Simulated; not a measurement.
Crystal: CS2.

```
S C
1.0
     3.64579   -2.99431    0.00000
     3.64579    2.99431    0.00000
     0.00000    0.00000    9.85126
S C
4 2
Direct
  0.18152 0.81848 0.88687
  0.31848 0.68152 0.38687
  0.68152 0.31848 0.61313
  0.81848 0.18152 0.11313
  0.50000 0.50000 0.50000
  0.00000 0.00000 0.00000
```

The cell comes from a database or a generator and needn't be the stable form of this composition.

- Program: an electronic-structure code
- Task: relaxation of cell and atoms
- Functional: PBEsol
- Potentials or basis: built-in PAW
- Cutoff: 420 eV (not typed: the program's choice for these potentials)
- k mesh: 6 × 6 × 3
- Occupations: fermi-dirac, width 0.05 eV
- Spin: no spin polarisation

At the start: volume 35.85 Å³/atom.

**Question.** Where does the relaxation end?

**Answer.** It ends after 15 steps and the volume is 27.53 Å³/atom (-23.2 %); space group Cmce (No. 64, to 0.05 Å).

Step by step:
```
step  energy change (eV)  largest force (eV/Å)  volume (Å³)
   1              0.0000                0.0852       215.09
   2             -0.0066                0.0463       210.72
   3             -0.0420                0.0842       182.88
   4             -0.0536                0.2465       160.06
   5             -0.0583                0.0469       164.16
   6             -0.0565                0.0361       169.86
   7             -0.0582                0.0075       167.58
   8             -0.0587                0.0140       166.66
   9             -0.0592                0.0019       166.43
  10             -0.0595                0.0220       166.12
  11             -0.0601                0.0055       166.28
  12             -0.0601                0.0098       166.53
  13             -0.0540                0.0103       166.53
  14             -0.0551                0.0111       165.16
  15             -0.0545                0.0112       165.16
```

Final structure:
```xyz
6
Lattice="3.0923 -2.8214 0.0000 3.0923 2.8214 0.0000 0.0000 0.0000 9.4650" Properties=species:S:1:pos:R:3 pbc="T T T"
S     3.0923    1.8296    8.2625
S     3.0923    0.9918    3.5300
S     3.0923   -0.9918    5.9349
S     3.0923   -1.8296    1.2025
C     3.0923    0.0000    4.7325
C     0.0000    0.0000    0.0000
```

Caveat: the volume moved by over 15 %; the plane-wave basis is chosen anew once the cell has moved, so the energies of steps on either side of that aren't comparable; the PAW data sets come from PBE, with cores solved anew for the run's functional, which leaves a small shift of forces and pressure.

Timing: a run of the PBEsol cell relaxation behind this (6 atoms in its input) took 1.8 min (wall time) on one thread of Intel Xeon at 2.3 GHz, with a peak memory of 0.51 GiB. The command was `dft run input.yaml --threads 1 --pin off --max-ram 3584MiB --backend cpu --events-out ev --progress --plain --runs-dir out`. The host was shared, and the program was a development build.
